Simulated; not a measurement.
**interstitial Li in CaF2: molecular dynamics**

The plan is to see whether the interstitial stays in its void or moves on. The start is relaxed first. Runs: 300 steps of 1 fs under a Langevin thermostat at 1200 K; 200 steps of 6 fs under a Nosé-Hoover thermostat at 1680 K. The host cell (Fm-3m) has 12 atoms, cell charge +1; the extra atom is the last.

All numbers below are computed with an electronic-structure code (DFT PBE, plane waves, PAW, scalar-relativistic, no spin polarisation).

## 1. The starting structure

The cell holds 13 atoms (Ca4F8Li): a = 5.299 Å, b = 5.299 Å, c = 5.299 Å, α = 90.00°, β = 90.00°, γ = 90.00°.

As a file:

```xyz
13
Lattice="5.2991 0.0000 0.0000 0.0000 5.2991 0.0000 0.0000 0.0000 5.2991" Properties=species:S:1:pos:R:3 pbc="T T T"
Ca    0.0000    0.0000    0.0000
F     1.3248    1.3248    1.3248
F     3.9743    3.9743    3.9743
Ca    2.6496    2.6496    0.0000
F     3.9743    3.9743    1.3248
F     1.3248    1.3248    3.9743
Ca    2.6496    0.0000    2.6496
F     3.9743    1.3248    3.9743
F     1.3248    3.9743    1.3248
Ca    0.0000    2.6496    2.6496
F     1.3248    3.9743    3.9743
F     3.9743    1.3248    1.3248
Li    2.6208    2.6627    3.3690
```

## 2. Relaxing the start

The input, input.yaml:

```yaml
accuracy: low
crystal:
  lattice:
    - [5.2991, 0.0, 0.0]
    - [0.0, 5.2991, 0.0]
    - [0.0, 0.0, 5.2991]
  atoms:
    - { symbol: Ca, position: [0.0, 0.0, 0.0] }
    - { symbol: F, position: [0.25, 0.25, 0.25] }
    - { symbol: F, position: [0.75, 0.75, 0.75] }
    - { symbol: Ca, position: [0.5, 0.5, 0.0] }
    - { symbol: F, position: [0.75, 0.75, 0.25] }
    - { symbol: F, position: [0.25, 0.25, 0.75] }
    - { symbol: Ca, position: [0.5, 0.0, 0.5] }
    - { symbol: F, position: [0.75, 0.25, 0.75] }
    - { symbol: F, position: [0.25, 0.75, 0.25] }
    - { symbol: Ca, position: [0.0, 0.5, 0.5] }
    - { symbol: F, position: [0.25, 0.75, 0.75] }
    - { symbol: F, position: [0.75, 0.25, 0.25] }
    - { symbol: Li, position: [0.4945711, 0.5024885, 0.635776] }
total_charge: 1
basis:
  ecutwfc: 420.0
kpoints:
  mp_grid: { grid: [2, 2, 2] }
hamiltonian:
  xc: pbe
scf:
  occupations: { method: fermi_dirac, width: 0.05 }
  lower_state_search: "off"
relax:
  f_tol: 0.08
  max_steps: 25
  adjacent_minimum: "off"
output:
  write_density: true
  write_potential: true
  elf: true
  volumetric_format: npy
```

Started as:

```bash
> dft run input.yaml --threads 1 --pin off --max-ram 3072MiB --backend cpu --events-out ev --progress --plain --runs-dir out
```

Output (excerpt; [...] marks lines left out):

```text
Warning: RAYON_NUM_THREADS=1 ignored (pool sized by the plan → 1); use --threads N
[...]
Pseudopotentials: kind: paw
Pseudopotential: Ca, paw, valence charge 10, recommended cutoff 420 eV (normal), Ca.paw
Pseudopotential: F, paw, valence charge 7, recommended cutoff 420 eV (normal), F.paw
Pseudopotential: Li, paw, valence charge 3, recommended cutoff 420 eV (normal), Li.paw
Functional definition: PBE
[...]
Crystal: 13 atoms, lattice volume = 148.801 Å³
Basis set: ecut = 420 eV, 2945 PW (Γ), exchange–correlation on 72×72×72 points (8 copies of the dense FFT grid, shifted against one another)
Bands: 62, of which v1, the nominal top of the filled ones, is band 49 counted from 1 (48 counted from 0)
Symmetry: 1 space group operations
[...]
relax step   1: F+E_penalty+E_count = -13971.03985476 eV  Δ(F+E_penalty+E_count) = +0.000e0 eV  max|allowed force component| = 4.645e0 eV/Å  Δτ_max = 0.0000 Å  (7 SCF iters, dr2 threshold 1.00e-4 eV, accepted)
[...]
relax step   3: F+E_penalty+E_count = -13971.92033390 eV  Δ(F+E_penalty+E_count) = -2.769e-1 eV  max|allowed force component| = 6.813e-1 eV/Å  Δτ_max = 0.1114 Å  (6 SCF iters, dr2 threshold 1.00e-4 eV, accepted)
[...]
relax step   4: F+E_penalty+E_count = -13972.02325412 eV  Δ(F+E_penalty+E_count) = -1.029e-1 eV  max|allowed force component| = 1.782e-1 eV/Å  Δτ_max = 0.2000 Å  (6 SCF iters, dr2 threshold 3.66e-5 eV, accepted)
[...]
SCF iter   5: F=—  HF=-13972.048982 eV  |F-HF|=—  |Δ(HF+E_count)|=   3.79e-5  Δρ=1.54e-4  dr2=1.94e-5  ethr=2.89e-7  ⟨swp⟩=2.0  Hψ=789  notcnv=0  defer=56
```

## 3. The output, continued: start relaxed

Output, continued:

```text
SCF iter   6: F=—  HF=-13972.047958 eV  |F-HF|=—  |Δ(HF+E_count)|=   1.02e-3  Δρ=2.63e-5  dr2=6.25e-7  ethr=1.98e-8  ⟨swp⟩=2.0  Hψ=832  notcnv=0  defer=56
SCF iter   7: F=—  HF=-13972.047958 eV  |F-HF|=—  |Δ(HF+E_count)|=   9.03e-7  Δρ=1.45e-5  dr2=1.66e-7  ethr=1.02e-10  ⟨swp⟩=8.4  Hψ=2977  notcnv=0
SCF iter   8: F=-13972.047959 eV  HF=-13972.047959 eV  |F-HF|=4.29e-9  |Δ(HF+E_count)|=   1.88e-8  Δρ=3.19e-6  dr2=1.08e-8  ethr=1.02e-10  ⟨swp⟩=8.0  Hψ=2741  notcnv=0
SCF 5 converged in 8 iterations: F = -13972.047959 eV  dr2 = 1.08e-8
relax step   5: F+E_penalty+E_count = -13972.04795851 eV  Δ(F+E_penalty+E_count) = -2.470e-2 eV  max|allowed force component| = 2.719e-2 eV/Å  Δτ_max = 0.2000 Å  (8 SCF iters, accepted)
SCF iter   1: F=—  HF=-13972.048446 eV  |F-HF|=—  |Δ(HF+E_count)|=         —  Δρ=1.69e-3  dr2=7.05e-4  ethr=3.09e-5  ⟨swp⟩=3.4  Hψ=1030  notcnv=0  defer=56
preconditioner: auto → Resta (q_TF=auto, 2.545 Å⁻¹)  ε∞=3.3  [insulator: Δε(μ)=8.057 eV  Ē_g=18.679 eV  σ=0.050 eV  W_gap=1.00  n_scr=32 (ndim 8)  ℏωp=28.6 eV  f_vac=0.091  D(μ)=0.00/eV (n_scr^D=0)  ε∞_Penn≈3.3]
SCF iter   2: F=—  HF=-13972.048781 eV  |F-HF|=—  |Δ(HF+E_count)|=   3.35e-4  Δρ=9.10e-4  dr2=2.24e-4  ethr=7.20e-7  ⟨swp⟩=1.1  Hψ=579  notcnv=0  defer=56
SCF iter   3: F=—  HF=-13972.048962 eV  |F-HF|=—  |Δ(HF+E_count)|=   1.81e-4  Δρ=1.17e-4  dr2=1.14e-5  ethr=2.28e-7  ⟨swp⟩=2.4  Hψ=648  notcnv=0  defer=56
SCF iter   4: F=—  HF=-13972.047979 eV  |F-HF|=—  |Δ(HF+E_count)|=   9.83e-4  Δρ=5.51e-5  dr2=1.69e-6  ethr=1.17e-8  ⟨swp⟩=2.0  Hψ=792  notcnv=0  defer=56
SCF iter   5: F=-13972.047980 eV  HF=-13972.047979 eV  |F-HF|=2.54e-8  |Δ(HF+E_count)|=   8.23e-7  Δρ=1.12e-5  dr2=7.99e-8  ethr=1.02e-10  ⟨swp⟩=6.0  Hψ=3037  notcnv=0
SCF 6 converged in 5 iterations: F = -13972.047980 eV  dr2 = 7.99e-8
relax step   6: F+E_penalty+E_count = -13972.04797951 eV  Δ(F+E_penalty+E_count) = -2.100e-5 eV  max|allowed force component| = 2.841e-2 eV/Å  Δτ_max = 0.0166 Å  (5 SCF iters, accepted)
NSCF: frozen V_eff on 8 k-points
the band table was solved once a step of the walk had ended and its energy, with any forces and stress, was formed, with the checks that follow a solve (2544 applications of the Hamiltonian). They found nothing against the state; the energy, forces and stress were not computed again (output.eigenvalues in the input reference)
SCF converged after 5 iterations
Free energy (F): -13972.047980 eV
Harris-Foulkes:  -13972.047979 eV  (|F-HF|=2.54e-8)
Internal energy: -13972.047980 eV  (E = F + TS)
E sigma→0 (E₀):  -13972.047980 eV
Fermi energy:    8.723434 eV
--- Per-component energies (eV) ---
  E_band       = -688.168651
  E_kinetic    = 2804.515654
  E_local      = -6838.324331  (includes V_loc(G=0)·N_el)
  E_nonlocal   = 807.283640
  E_hartree    = 2432.404169
  E_xc         = -1204.447632
  E_vxc        = -1525.547679  (∫ρ·V_xc dr)
  E_paw        = -5059.980684  (= ΣΔE_a)
  E_vpaw       = -800.910948  (= ΣTr[D̂ρ^β])
  E_aug_tail   = 0.016647  (compensation charges beyond the density's cutoff)
  E_ewald      = -6913.515443
  E_smearing   = -0.000000  (= −TS)
  E_closure    = 0.000000  (closes the sum)
  E_deformation_potential = 17.606557  (in the stress; not in F)
  Σ components = -13972.047980   (vs F -13972.047980, Δ=0.00e0)
--- Forces (eV/Å), atoms counted from 1 ---
  atom   1  Ca     0.00182629    -0.00070986     0.00413878
  atom   2  F     -0.00380663    -0.00482460    -0.00766124
  atom   3  F      0.00259859     0.00206802     0.01385829
  atom   4  Ca    -0.00294804     0.00134085    -0.00904699
  atom   5  F      0.00433360     0.00332560    -0.00683576
  atom   6  F     -0.00259541    -0.00311461     0.01451767
  atom   7  Ca    -0.00292895    -0.00333951     0.00602689
  atom   8  F      0.00120788    -0.00092396    -0.00699473
  atom   9  F      0.00421693    -0.00393684     0.00890583
  atom  10  Ca     0.00739011     0.00130834     0.00603622
  atom  11  F     -0.00187748     0.00214896    -0.00530063
  atom  12  F     -0.00497069     0.00523999     0.01061212
  atom  13  Li    -0.00243011     0.00140940    -0.02841778
  max |Σ_I F_I| component: 1.61e-4 eV/Å
--- Band table (eV; the first three rows and the last of 8) ---
  k-point 0: bands = ["-38.5697", "-31.0027", "-30.6050", "-30.5478", "-30.5426", "-15.9531", "-15.9494", "-15.9464", "-15.5487", "-15.0138", "-15.0079", "-15.0064", "-14.6149", "-12.0564", "-12.0546", "-12.0533", "-11.7142", "-11.7136", "-11.7107", "-11.7067", "-11.7001", "-11.7001", "-10.8531", "-10.8507", "-10.8507", "1.3163", "1.7324", "1.7340", "2.1936", "2.1990", "2.2041", "2.5918", "2.6011", "2.6014", "2.9554", "2.9560", "2.9585", "4.1930", "4.1942", "4.1954", "4.2141", "4.2169", "4.2196", "4.3495", "4.3498", "4.3526", "4.5472", "4.6678", "4.6696", "12.7267", "13.0048", "13.0105", "13.4529", "14.2924", "14.2971", "14.7839", "14.7902", "14.7957", "15.1691", "15.1824", "15.5963", "16.0945"]
  k-point 1: bands = ["-38.5696", "-31.0012", "-30.5846", "-30.5707", "-30.5426", "-15.7873", "-15.7372", "-15.6301", "-15.6210", "-15.4513", "-15.4468", "-14.8652", "-14.7678", "-12.0548", "-11.9558", "-11.9517", "-11.7329", "-11.7319", "-11.7150", "-11.4325", "-11.3280", "-11.3251", "-11.1866", "-11.1844", "-11.1191", "1.8723", "2.0397", "2.1702", "2.3579", "2.3614", "2.4662", "2.4662", "2.4847", "2.7234", "3.0176", "3.1420", "3.2702", "3.2906", "3.4818", "3.6311", "3.6353", "4.2906", "4.3298", "4.3373", "4.3420", "4.3749", "4.3759", "4.4459", "4.5887", "13.1852", "13.4636", "13.7241", "13.9585", "14.2541", "14.4230", "14.8878", "14.8918", "14.8925", "14.9311", "15.1232", "15.1810", "15.4148"]
  k-point 2: bands = ["-38.5696", "-31.0012", "-30.5883", "-30.5632", "-30.5463", "-15.7861", "-15.7411", "-15.6256", "-15.6232", "-15.4486", "-15.4473", "-14.8672", "-14.7681", "-12.0521", "-11.9534", "-11.9526", "-11.7401", "-11.7345", "-11.7178", "-11.4234", "-11.3188", "-11.3161", "-11.1960", "-11.1944", "-11.1184", "1.8756", "2.0332", "2.1660", "2.3763", "2.3838", "2.4425", "2.4582", "2.4964", "2.7183", "3.0150", "3.1137", "3.2852", "3.3004", "3.4758", "3.6310", "3.6349", "4.2896", "4.3302", "4.3434", "4.3458", "4.3722", "4.3727", "4.4485", "4.5876", "13.3649", "13.4643", "13.6229", "14.0018", "14.1321", "14.3979", "14.8951", "14.8967", "14.8997", "14.9346", "15.1194", "15.1747", "15.4149"]
  k-point 7: bands = ["-38.5693", "-31.0004", "-30.5721", "-30.5637", "-30.5636", "-15.9114", "-15.6176", "-15.6151", "-15.6144", "-15.2032", "-15.1966", "-15.1934", "-15.0311", "-11.9677", "-11.9657", "-11.9645", "-11.8106", "-11.8025", "-11.6127", "-11.6123", "-11.6094", "-11.0878", "-11.0873", "-11.0854", "-11.0282", "2.5856", "2.5873", "2.5883", "2.7304", "2.7323", "2.7402", "2.9260", "3.1790", "3.1866", "3.2664", "3.2699", "3.2736", "3.2880", "3.4093", "3.4104", "3.4135", "3.5225", "3.5312", "3.5328", "3.6132", "3.6175", "3.9759", "3.9777", "3.9799", "13.7212", "13.7756", "13.8016", "14.4004", "14.4022", "14.7801", "14.7813", "14.7845", "14.9562", "14.9617", "14.9648", "15.2893", "16.0515"]
--- Relaxed structure (6 steps of the walk, 6 accepted, 0 SCFs on fresh bases) ---
  F+E_penalty+E_count = -13972.04797951 eV   max|allowed force component| = 2.841e-2 eV/Å
  atoms:
    - { symbol: Ca, position: [-0.00028261546969772495, 0.00012940706106197034, 0.0063778222748393015] }
    - { symbol: F, position: [0.25390275994003975, 0.2544904172067615, 0.2639336192695175] }
    - { symbol: F, position: [0.7389175680274604, 0.7395540590690882, 0.7492684464561143] }
    - { symbol: Ca, position: [0.4997316524817186, 0.5001228048506037, 0.017378249962652872] }
    - { symbol: F, position: [0.7453839813468923, 0.7459714425867878, 0.26382010180135546] }
    - { symbol: F, position: [0.2602752975183428, 0.26091162463547707, 0.7492250303599663] }
    - { symbol: Ca, position: [0.4997291409793875, 0.00032839686434909106, 0.5064837670479565] }
    - { symbol: F, position: [0.742572802379629, 0.2571908709774621, 0.7529381692359405] }
    - { symbol: F, position: [0.2562519282114841, 0.7435298423854804, 0.2667982613707499] }
    - { symbol: Ca, position: [-0.0007153350881307774, 0.5001239630486461, 0.5064836519673006] }
    - { symbol: F, position: [0.2567318240204849, 0.7430320110321033, 0.7528205506429666] }
    - { symbol: F, position: [0.743192311872975, 0.2565896518239751, 0.26649146427622505] }
    - { symbol: Li, position: [0.4988797837794137, 0.5005140084582033, 0.5337568653344147] }
```

Run time: 26 s. Hardware: 1 thread of Arm Neoverse V2, shared host; peak memory 0.4 GiB.

Relaxation path:

```csv
step,energy from step 1 (eV/cell),largest force component (eV/Å)
1,0.0000,4.6448
2,-0.6036,2.4265
3,-0.8805,0.6813
4,-0.9834,0.1782
5,-1.0081,0.0272
6,-1.0081,0.0284
```

Step 1 is the start.

The atom that moved most is Li13, by 0.54 Å.

## 4. Run 1

300 steps of 1 fs under a Langevin thermostat at 1200 K, from the relaxed start.

The input, input.yaml:

```yaml
accuracy: low
crystal:
  lattice:
    - [5.2991, 0.0, 0.0]
    - [0.0, 5.2991, 0.0]
    - [0.0, 0.0, 5.2991]
  atoms:
    - { symbol: Ca, position: [-0.00028262, 0.00012941, 0.00637782] }
    - { symbol: F, position: [0.25390276, 0.25449042, 0.26393362] }
    - { symbol: F, position: [0.73891757, 0.73955406, 0.74926845] }
    - { symbol: Ca, position: [0.49973165, 0.5001228, 0.01737825] }
    - { symbol: F, position: [0.74538398, 0.74597144, 0.2638201] }
    - { symbol: F, position: [0.2602753, 0.26091162, 0.74922503] }
    - { symbol: Ca, position: [0.49972914, 0.0003284, 0.50648377] }
    - { symbol: F, position: [0.7425728, 0.25719087, 0.75293817] }
    - { symbol: F, position: [0.25625193, 0.74352984, 0.26679826] }
    - { symbol: Ca, position: [-0.00071534, 0.50012396, 0.50648365] }
    - { symbol: F, position: [0.25673182, 0.74303201, 0.75282055] }
    - { symbol: F, position: [0.74319231, 0.25658965, 0.26649146] }
    - { symbol: Li, position: [0.49887978, 0.50051401, 0.53375687] }
total_charge: 1
basis:
  ecutwfc: 420.0
kpoints:
  mp_grid: { grid: [2, 2, 2] }
hamiltonian:
  xc: pbe
scf:
  occupations: { method: fermi_dirac, width: 0.05 }
  lower_state_search: "off"
md:
  timestep: 1
  n_steps: 300
  ensemble: nvt_langevin
  temperature: 1200.0
  initial_velocities: maxwell_boltzmann
  seed: 169446
  friction: 0.01
```

Started as:

```bash
> dft run input.yaml --threads 1 --pin off --max-ram 3072MiB --backend cpu --events-out ev --progress --plain --runs-dir out
```

Output (excerpt; [...] marks lines left out):

```text
Warning: md: disabling space-group detection — thermal motion breaks the input geometry's symmetry, so no spatial operation reduces the k-mesh or symmetrises the density; time reversal is kept, so that k and −k are solved as one point where they differ and the mesh holds both, and exact [...]
Warning: RAYON_NUM_THREADS=1 ignored (pool sized by the plan → 1); use --threads N
[...]
Pseudopotentials: kind: paw
Pseudopotential: Ca, paw, valence charge 10, recommended cutoff 420 eV (normal), Ca.paw
Pseudopotential: F, paw, valence charge 7, recommended cutoff 420 eV (normal), F.paw
[...]
md step     3: t =     3.00 fs  T =  1099.6 K  F+E_penalty+E_count = -13971.98899305 eV  E_kin = 1.847811 eV  (7 SCF iters)
[...]
md step     6: t =     6.00 fs  T =   997.3 K  F+E_penalty+E_count = -13971.81598380 eV  E_kin = 1.675848 eV  (5 SCF iters)
[...]
md step     9: t =     9.00 fs  T =   903.6 K  F+E_penalty+E_count = -13971.55201793 eV  E_kin = 1.518391 eV  (5 SCF iters)
[...]
md step    12: t =    12.00 fs  T =   702.3 K  F+E_penalty+E_count = -13971.23855957 eV  E_kin = 1.180155 eV  (5 SCF iters)
md step    13: t =    13.00 fs  T =   625.6 K  F+E_penalty+E_count = -13971.13651845 eV  E_kin = 1.051248 eV  (5 SCF iters)
```

(Part 1 of 3 ends here.)
